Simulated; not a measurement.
# AlGa3N4: a line through a two-coordinate scan, part 2 of 2

How does the energy of AlGa₃N₄ (P-43m, No. 215; 8 atoms in the cell) vary with volume per atom, at length along [111] over the lengths across it = 0.886?

DFT PBE, scalar-relativistic, plane waves, PAW. Earlier steps stand in the parts before.

## 7. The run at (12.09 Å³, 0.886)

input.yaml reads:

```yaml
crystal:
  lattice:
    - [4.597691273, -0.1821104455, -0.1821104455]
    - [-0.1821104455, 4.597691273, -0.1821104455]
    - [-0.1821104455, -0.1821104455, 4.597691273]
  atoms:
    - { symbol: Al, position: [0.0, 0.0, 0.0] }
    - { symbol: Ga, position: [0.5, 0.5, 0.0] }
    - { symbol: Ga, position: [0.5, 0.0, 0.5] }
    - { symbol: Ga, position: [0.0, 0.5, 0.5] }
    - { symbol: "N", position: [0.755779768, 0.755779768, 0.244220232] }
    - { symbol: "N", position: [0.755779768, 0.244220232, 0.755779768] }
    - { symbol: "N", position: [0.244220232, 0.755779768, 0.755779768] }
    - { symbol: "N", position: [0.244220232, 0.244220232, 0.244220232] }
basis:
  ecutwfc: 520.0
kpoints:
  mp_grid: { grid: [8, 8, 8] }
hamiltonian:
  xc: pbe
  pseudopotentials: { kind: paw, paw: { folder: soft_1 } }
scf:
  occupations: { method: gaussian, width: 0.05 }
output:
  forces: true
  stress: true
  eigenvalues: true
  write_density: true
  write_potential: true
  elf: true
  volumetric_format: npy
```

Launch:

```console
$ dft run input.yaml --threads 2 --pin off --max-ram 4096MiB --backend cpu --events-out ev --progress --plain --runs-dir out
```

The log of the run:

```text
Warning: RAYON_NUM_THREADS=2 ignored (pool sized by the plan → 2); use --threads N
Engine: dft, aarch64-unknown-linux-gnu
Pseudopotentials: kind: paw
Pseudopotential: Al, paw, valence charge 3, recommended cutoff 420 eV (normal), <dir>
Pseudopotential: Ga, paw, valence charge 13, recommended cutoff 420 eV (normal), <dir>
Pseudopotential: N, paw, valence charge 5, recommended cutoff 420 eV (normal), <dir>
Functional definition: PBE
  parameter kappa = 0.804
  parameter beta = 0.06672455060314922
  exchange = pbe_x(kappa = kappa, mu = beta*pi^2/3)
  correlation = pbe_c(beta = beta)
Crystal: 8 atoms, lattice volume = 96.720 Å³
Basis set: ecut = 520 eV, 2625 PW (Γ), exchange–correlation on 72×72×72 points (8 copies of the dense FFT grid, shifted against one another)
Bands: 39, of which v1, the nominal top of the filled ones, is band 31 counted from 1 (30 counted from 0)
Symmetry: 6 space group operations
Space group: R3m (ITA 160), of the structure as read, at distance tolerance 4.6e-5 Å
k-points: 65 of 512 (time reversal used)
Non-local potential: Al, projectors of the file, l = 0: 2, l = 1: 2, l = 2: 1
Non-local potential: Ga, projectors of the file, l = 0: 2, l = 1: 2, l = 2: 3, l = 3: 1
Non-local potential: N, projectors of the file, l = 0: 2, l = 1: 2, l = 2: 1
PAW form: soft (Blöchl's): semilocal exchange-correlation on the pseudo side does not see the compensation charge
PAW one-centre angular grid: Al, 110 points (default); XC on 64 Gauss nodes
PAW one-centre angular grid: Ga, 590 points (default); XC on 64 Gauss nodes
PAW one-centre angular grid: N, 110 points (default); XC on 64 Gauss nodes
Initial density: superposition of atomic densities (chi_scale 0.1, normalization cell, long waves kept (reshape's long-wave potential 0.05 eV rms))
Initial wavefunctions: pseudopotential atomic-orbital guess
Functional: x = pbe(κ = 0.804, μ = 0.2195149727645171), c = pbe(β = 0.06672455060314922)
SCF iter   1: F=—  HF=-13429.914962 eV  |F-HF|=—  |Δ(HF+E_count)|=         —  Δρ=1.11e-1  dr2=1.12e1  ethr=3.10e-3  ⟨swp⟩=6.3  Hψ=9643  notcnv=0  defer=12
preconditioner: auto → Resta (q_TF=auto, 2.533 Å⁻¹)  ε∞=4.4  [insulator: Δε(μ)=2.401 eV  Ē_g=16.142 eV  σ=0.050 eV  W_gap=1.00  n_scr=24 (ndim 8)  ℏωp=29.7 eV  f_vac=0.000  D(μ)=0.00/eV (n_scr^D=0)  ε∞_Penn≈4.4]
SCF iter   2: F=—  HF=-13427.074859 eV  |F-HF|=—  |Δ(HF+E_count)|=    2.84e0  Δρ=4.59e-2  dr2=1.10e0  ethr=3.10e-3  ⟨swp⟩=2.7  Hψ=5611  notcnv=0  defer=204
SCF iter   3: F=—  HF=-13426.860124 eV  |F-HF|=—  |Δ(HF+E_count)|=   2.15e-1  Δρ=1.91e-2  dr2=2.62e-1  ethr=1.77e-3  ⟨swp⟩=2.0  Hψ=2659  notcnv=0  defer=204
SCF iter   4: F=—  HF=-13426.819125 eV  |F-HF|=—  |Δ(HF+E_count)|=   4.10e-2  Δρ=2.93e-3  dr2=8.86e-3  ethr=4.22e-4  ⟨swp⟩=3.0  Hψ=4662  notcnv=0  defer=204
SCF iter   5: F=—  HF=-13426.820899 eV  |F-HF|=—  |Δ(HF+E_count)|=   1.77e-3  Δρ=2.75e-3  dr2=3.85e-3  ethr=1.43e-5  ⟨swp⟩=2.0  Hψ=4658  notcnv=0  defer=204
SCF iter   6: F=—  HF=-13426.821754 eV  |F-HF|=—  |Δ(HF+E_count)|=   8.55e-4  Δρ=4.05e-4  dr2=1.43e-4  ethr=6.21e-6  ⟨swp⟩=2.0  Hψ=4035  notcnv=0  defer=204
SCF iter   7: F=—  HF=-13426.821898 eV  |F-HF|=—  |Δ(HF+E_count)|=   1.44e-4  Δρ=8.79e-5  dr2=7.59e-6  ethr=2.31e-7  ⟨swp⟩=2.6  Hψ=4481  notcnv=0  defer=204
SCF iter   8: F=—  HF=-13426.821925 eV  |F-HF|=—  |Δ(HF+E_count)|=   2.66e-5  Δρ=7.35e-5  dr2=5.68e-6  ethr=1.22e-8  ⟨swp⟩=2.0  Hψ=4546  notcnv=0  defer=204
SCF iter   9: F=—  HF=-13426.821924 eV  |F-HF|=—  |Δ(HF+E_count)|=   9.98e-7  Δρ=1.55e-5  dr2=1.99e-7  ethr=9.15e-9  ⟨swp⟩=2.0  Hψ=4130  notcnv=0  defer=204
SCF iter  10: F=-13426.821924 eV  HF=-13426.821924 eV  |F-HF|=2.61e-9  |Δ(HF+E_count)|=   1.10e-7  Δρ=3.91e-6  dr2=1.16e-8  ethr=1.61e-10  ⟨swp⟩=13.8  Hψ=16711  notcnv=0
SCF 1 converged in 10 iterations: F = -13426.821924 eV  dr2 = 1.16e-8
SCF converged after 10 iterations
Free energy (F): -13426.821924 eV
Harris-Foulkes:  -13426.821924 eV  (|F-HF|=2.61e-9)
Internal energy: -13426.821924 eV  (E = F + TS)
E sigma→0 (E₀):  -13426.821924 eV
Fermi energy:    8.789216 eV
--- Per-component energies (eV) ---
  E_band       = -74.058346
  E_kinetic    = 867.762150
  E_local      = -5097.141835  (includes V_loc(G=0)·N_el)
  E_nonlocal   = -119.501886
  E_hartree    = 3050.275901
  E_xc         = -462.283230
  E_vxc        = -494.779622  (∫ρ·V_xc dr)
  E_paw        = -6970.322295  (= ΣΔE_a)
  E_vpaw       = -1330.951576  (= ΣTr[D̂ρ^β])
  E_aug_tail   = -0.000020  (compensation charges beyond the density's cutoff)
  E_ewald      = -4695.610707
  E_smearing   = -0.000000  (= −TS)
  E_closure    = 0.000000  (closes the sum)
  Σ components = -13426.821924   (vs F -13426.821924, Δ=0.00e0)
--- Forces (eV/Å), atoms counted from 1 ---
  atom   1  Al    -0.83138349    -0.83138349    -0.83138349
  atom   2  Ga    -0.83057223    -0.83057223    -0.71260855
  atom   3  Ga    -0.83057223    -0.71260855    -0.83057223
  atom   4  Ga    -0.71260855    -0.83057223    -0.83057223
  atom   5  N      0.81732304     0.81732304     0.67193624
  atom   6  N      0.81732304     0.67193624     0.81732304
  atom   7  N      0.67193624     0.81732304     0.81732304
  atom   8  N      0.89850664     0.89850664     0.89850664
  max |Σ_I F_I| component: 4.75e-5 eV/Å
--- Stress (GPa, compression-positive) ---
       -4.551771      14.212252      14.212252
       14.212252      -4.551771      14.212252
       14.212252      14.212252      -4.551771
  P = ⅓ Tr σ = -4.5518 GPa (-45.518 kbar)
--- Band table (eV; the first three rows and the last of 65) ---
  k-point 0: bands = ["-7.2511", "-6.4433", "-6.4433", "-6.1818", "-5.3033", "-5.3033", "-5.3028", "-5.2509", "-5.2163", "-5.2163", "-5.1336", "-5.1336", "-5.1081", "-5.0941", "-5.0941", "-5.0287", "-3.6982", "-3.4798", "-3.4798", "2.2435", "2.2435", "2.9224", "5.2583", "5.2583", "5.2652", "6.2216", "6.2249", "6.2249", "7.8323", "7.8323", "8.0977", "9.4808", "11.1455", "11.1455", "11.1697", "14.3073", "14.3073", "16.2590", "17.3688"]
  k-point 1: bands = ["-7.2001", "-6.4495", "-6.4444", "-6.1830", "-5.3053", "-5.2995", "-5.2917", "-5.2443", "-5.2119", "-5.2115", "-5.1445", "-5.1373", "-5.1144", "-5.1005", "-5.0945", "-5.0355", "-3.7603", "-3.5402", "-3.4570", "2.3075", "2.3927", "3.0150", "5.1464", "5.1633", "5.3397", "6.0320", "6.0543", "6.2783", "7.3773", "7.7120", "7.9671", "10.0203", "11.3086", "11.4471", "11.4671", "14.4091", "14.5460", "16.3728", "17.2888"]
  k-point 2: bands = ["-7.0602", "-6.4730", "-6.4470", "-6.1866", "-5.2967", "-5.2877", "-5.2762", "-5.2308", "-5.2005", "-5.1946", "-5.1625", "-5.1574", "-5.1218", "-5.1113", "-5.0946", "-5.0518", "-4.0723", "-3.5316", "-3.4025", "2.4840", "2.7115", "3.3324", "4.8884", "4.9595", "5.5675", "5.5786", "5.6556", "6.4281", "6.5397", "7.3790", "7.7387", "10.9404", "11.7260", "12.2277", "12.2501", "14.6435", "15.1095", "16.4678", "17.1562"]
  k-point 64: bands = ["-6.6483", "-6.5361", "-6.5361", "-6.2149", "-5.3304", "-5.2762", "-5.2762", "-5.2395", "-5.2395", "-5.1694", "-5.1694", "-5.1210", "-5.0929", "-5.0590", "-5.0590", "-4.1749", "-4.1749", "-4.1281", "-3.4441", "1.4682", "1.4682", "1.6456", "2.1682", "6.6880", "6.6880", "7.2112", "7.2932", "7.2932", "7.4927", "7.4927", "7.5084", "11.6456", "12.4859", "12.4859", "13.6782", "16.2019", "16.2019", "16.2397", "16.9230"]
```

Run time: 46 s. Hardware: 2 threads of Arm Neoverse N1, shared host; peak memory 0.52 GiB.

Axes a, b and c in the maps are those of this run's conventional cell (a, b, c = 6.760, 6.760, 7.333 Å).

Density in a lattice plane of the grid's cell (edges 6.76 and 7.33 Å, at 0.000 of the third edge), which holds Al and Ga and N.

Ten even steps from '0' (0.01 e/Å³) to '9' (51.31 e/Å³):
```
0000000000121000000000
0000000000000000000000
0000000000000000000000
0000000000000000000000
0000000000000000000000
0000000000000000000000
0000000000000000000000
0000000000000000000000
0000000000000000000000
0000000000000000000000
0000000000000000000000
0000000000000000000000
0000000000000000000000
0000000000000000000000
0000000000000000000000
0000000000000000000000
0000000000000000000000
0000000000000000000000
0000000000121000000000
0000000000393000000000
```
Columns run along the first of these edges and rows up along the second, over one cell in 22 and 20 even steps from the bottom left corner. Atoms in the plane (fractional): Al at (0.00, 0.00), Ga at (0.50, 1.00), N at (0.50, 0.25), N at (0.00, 0.24).

ELF in the same plane.

Ten even steps from ' ' (0.01) to '@' (0.90):
```
    --########++::..      ..::++########--  
  ..==**##****++--::::::::::--++****##**==..
....::========--::....::....::--========::..
    ....::::::....          ....::::::....  
      ............          ............    
    ....::::::::....      ....::::::::....  
    ..::--------::..      ..::--------::..  
    ..--==++++++--..      ..--++++++==--..  
    ..::++****++--..      ..--++****++::..  
      ..--====--..          ..--====--..    
        ..::::..              ..::::..      
++==::............--==++==--............::==
%%%%##==::::::::==##%%%%%%##==::::::::==##%%
**%%%%**::....--**@@##++##@@**--....::**%%%%
  ==%%##--....--##%%==  ==%%##--....--##%%==
++##%%**--....--**%%##**##%%**--....--**%%##
@@@@%%++::    ..==**##%%##**==..    ::++%%@@
%%%%++::..    ....::::::::::....    ..::++%%
      ..::::::......      ......::::::..    
++  ..++****++--::..  --  ..::--++****++..  
```
Columns run along the first of these edges and rows up along the second, over one cell in 22 and 20 even steps from the bottom left corner. Atoms in the plane (fractional): Al at (0.00, 0.00), Ga at (0.50, 1.00), N at (0.50, 0.25), N at (0.00, 0.24).

Both are smooth fields of the valence electrons: close to the nuclei they are not physical.

Outside the cores ELF peaks at 0.91 on the N–Al line, 0.8 Å from N; 0.85 on the N–Ga line, 0.7 Å from N.

Energy on the map's scale: 142 meV/atom.

## 8. The run at (12.70 Å³, 0.886)

Edit input.yaml of step 7 so:

```diff
@@ -2,5 +2,5 @@
   lattice:
-    - [4.597691273, -0.1821104455, -0.1821104455]
-    - [-0.1821104455, 4.597691273, -0.1821104455]
-    - [-0.1821104455, -0.1821104455, 4.597691273]
+    - [4.673996774, -0.1851328382, -0.1851328382]
+    - [-0.1851328382, 4.673996774, -0.1851328382]
+    - [-0.1851328382, -0.1851328382, 4.673996774]
   atoms:
@@ -27,5 +27 @@
   eigenvalues: true
-  write_density: true
-  write_potential: true
-  elf: true
-  volumetric_format: npy
```

Launch:

```console
$ dft run input.yaml --threads 2 --pin off --max-ram 4096MiB --backend cpu --events-out ev --progress --plain --runs-dir out
```

The log of the run (excerpt; [...] marks lines left out):

```text
[...]
SCF converged after 8 iterations
Free energy (F): -13426.577529 eV
[...]
E sigma→0 (E₀):  -13426.577529 eV
Fermi energy:    8.000839 eV
[...]
--- Forces (eV/Å), atoms counted from 1 ---
  atom   1  Al    -0.62824816    -0.62824816    -0.62824816
  atom   2  Ga    -0.62229770    -0.62229770    -0.51065212
  atom   3  Ga    -0.62229770    -0.51065212    -0.62229770
  atom   4  Ga    -0.51065212    -0.62229770    -0.62229770
  atom   5  N      0.61718719     0.61718719     0.46805928
  atom   6  N      0.61718719     0.46805928     0.61718719
  atom   7  N      0.46805928     0.61718719     0.61718719
  atom   8  N      0.68094598     0.68094598     0.68094598
[...]
--- Stress (GPa, compression-positive) ---
      -11.135708      12.092273      12.092273
       12.092273     -11.135708      12.092273
       12.092273      12.092273     -11.135708
  P = ⅓ Tr σ = -11.1357 GPa (-111.357 kbar)
--- Band table (eV; the first three rows and the last of 65) ---
[...]
```

Run time: 33 s. Hardware: 2 threads of Arm Neoverse N1, shared host; peak memory 0.52 GiB.

That is 172 meV/atom from the zero.

## 9. Grid point (13.31 Å³, 0.886)

Edit input.yaml of step 8 so:

```diff
@@ -2,5 +2,5 @@
   lattice:
-    - [4.673996774, -0.1851328382, -0.1851328382]
-    - [-0.1851328382, 4.673996774, -0.1851328382]
-    - [-0.1851328382, -0.1851328382, 4.673996774]
+    - [4.747888992, -0.188059643, -0.188059643]
+    - [-0.188059643, 4.747888992, -0.188059643]
+    - [-0.188059643, -0.188059643, 4.747888992]
   atoms:
```

Launch:

```console
$ dft run input.yaml --threads 2 --pin off --max-ram 4096MiB --backend cpu --events-out ev --progress --plain --runs-dir out
```

The log of the run (excerpt; [...] marks lines left out):

```text
[...]
SCF converged after 9 iterations
Free energy (F): -13426.157932 eV
[...]
E sigma→0 (E₀):  -13426.157932 eV
Fermi energy:    7.281399 eV
[...]
--- Forces (eV/Å), atoms counted from 1 ---
  atom   1  Al    -0.45511648    -0.45511648    -0.45511648
  atom   2  Ga    -0.44694290    -0.44694290    -0.34088838
  atom   3  Ga    -0.44694290    -0.34088838    -0.44694290
  atom   4  Ga    -0.34088838    -0.44694290    -0.44694290
  atom   5  N      0.45140485     0.45140485     0.29416002
  atom   6  N      0.45140485     0.29416002     0.45140485
  atom   7  N      0.29416002     0.45140485     0.45140485
  atom   8  N      0.49290567     0.49290567     0.49290567
[...]
--- Stress (GPa, compression-positive) ---
      -16.088855      10.313052      10.313052
       10.313052     -16.088855      10.313052
       10.313052      10.313052     -16.088855
  P = ⅓ Tr σ = -16.0889 GPa (-160.889 kbar)
--- Band table (eV; the first three rows and the last of 65) ---
[...]
```

Run time: 41 s. Hardware: 2 threads of Arm Neoverse N1, shared host; peak memory 0.54 GiB.

That is 225 meV/atom from the zero.

## 10. Changing settings: xc_grid 1, ecutwfc left out

Edit input.yaml of step 9 so:

```diff
@@ -15,3 +15,3 @@
 basis:
-  ecutwfc: 520.0
+  xc_grid: 1
 kpoints:
@@ -25,3 +25,3 @@
   forces: true
+  eigenvalues: true
   stress: true
-  eigenvalues: true
```

Launch:

```console
$ dft run input.yaml --threads 2 --pin off --max-ram 4096MiB --backend cpu --events-out ev --progress --plain --runs-dir out
```

The log of the run (excerpt; [...] marks lines left out):

```text
Warning: RAYON_NUM_THREADS=2 ignored (pool sized by the plan → 2); use --threads N
[...]
[... 5 set-up lines as earlier in the session ...]
[...]
Crystal: 8 atoms, lattice volume = 106.512 Å³
Basis set: ecut = 420 eV, 2079 PW (Γ)
Bands: 39, of which v1, the nominal top of the filled ones, is band 31 counted from 1 (30 counted from 0)
[... 1 set-up line as earlier in the session ...]
Space group: R3m (ITA 160), of the structure as read, at distance tolerance 4.7e-5 Å
k-points: 65 of 512 (time reversal used)
[...]
SCF iter   1: F=—  HF=-13428.721004 eV  |F-HF|=—  |Δ(HF+E_count)|=         —  Δρ=9.85e-2  dr2=9.63e0  ethr=3.10e-3  ⟨swp⟩=6.2  Hψ=9411  notcnv=0  defer=8
[...]
SCF iter   8: F=-13426.143772 eV  HF=-13426.143772 eV  |F-HF|=4.83e-8  |Δ(HF+E_count)|=   3.33e-6  Δρ=1.04e-5  dr2=6.49e-8  ethr=1.61e-10  ⟨swp⟩=8.0  Hψ=12114  notcnv=0
[...]
SCF converged after 8 iterations
Free energy (F): -13426.143772 eV
[...]
E sigma→0 (E₀):  -13426.143772 eV
Fermi energy:    7.281583 eV
[...]
--- Forces (eV/Å), atoms counted from 1 ---
  atom   1  Al    -0.45516704    -0.45516704    -0.45516704
  atom   2  Ga    -0.44716400    -0.44716400    -0.34103990
  atom   3  Ga    -0.44716400    -0.34103990    -0.44716400
  atom   4  Ga    -0.34103990    -0.44716400    -0.44716400
  atom   5  N      0.45146514     0.45146514     0.29452560
  atom   6  N      0.45146514     0.29452560     0.45146514
  atom   7  N      0.29452560     0.45146514     0.45146514
  atom   8  N      0.49291642     0.49291642     0.49291642
[...]
--- Stress (GPa, compression-positive) ---
      -16.094153      10.316644      10.316644
       10.316644     -16.094153      10.316644
       10.316644      10.316644     -16.094153
  P = ⅓ Tr σ = -16.0942 GPa (-160.942 kbar)
--- Band table (eV; the first three rows and the last of 65) ---
[...]
```

Wall time 26 s (2 threads of Arm Neoverse N1, shared host); peak memory 0.45 GiB.

```csv
run,ending,energy change,pressure (GPa),gap (eV),force (eV/Å),cycles,time
step 9,converged,0,-16.1,0.83,0.85,9,41 s
variant,converged,+1.8 meV/atom,-16.1,0.83,0.85,8,26 s
```

Changing the numerical grids and cutoff moves the energy by +1.8 meV/atom. Cost: 8 SCF cycles against 9, 26 s against 41 s.

## 11. The line in numbers

The summary covers parts 1 to 2.

```
volume per atom (Å³)  step  energy (meV/atom)  slope (meV/atom per Å³)  pressure (GPa)  band gap on the k-mesh (eV)  largest force on an atom (eV/Å)
                9.64     3                419                     −318              51                         2.74                             3.79
               10.25     4                264                     −192              31                         2.37                             3.10
               10.87     5                177                      −98              16                         2.02                             2.50
               11.48     6                140                      −26               4                         1.69                             1.99
               12.09     7                142                       28              −5                         1.38                             1.56
               12.70     8                172                       70             −11                         1.10                             1.18
               13.31     9                225                      100             −16                         0.83                             0.85
```

Energies count from the relaxed crystal. Slopes come from the forces (and the stress, where the cell changes), not from differences of energies.

```csv
run,outcome
"step 10, run with xc_grid 1, ecutwfc left out (against step 9)",+1.8 meV/atom
```

In words: Of the points computed the energy is lowest at 11.48 Å³, 140 meV/atom from the zero. A fit to energies and slopes at the lowest point and its two neighbours puts the minimum at 11.750 Å³, with a curvature of about 90 meV/atom per (Å³)². V·d²E/dV² there is about 170 GPa, a bulk modulus under this line's constraint. The highest point computed, at 9.64 Å³, lies 279 meV/atom above the lowest. This is one cut through a surface in two coordinates; the map's lowest point lies off it. With the other coordinates free, the energies away from the reference would be the same or lower.

These are semilocal Kohn-Sham gaps, which aren't the measured quantity. Such gaps usually fall short of the measured ones.
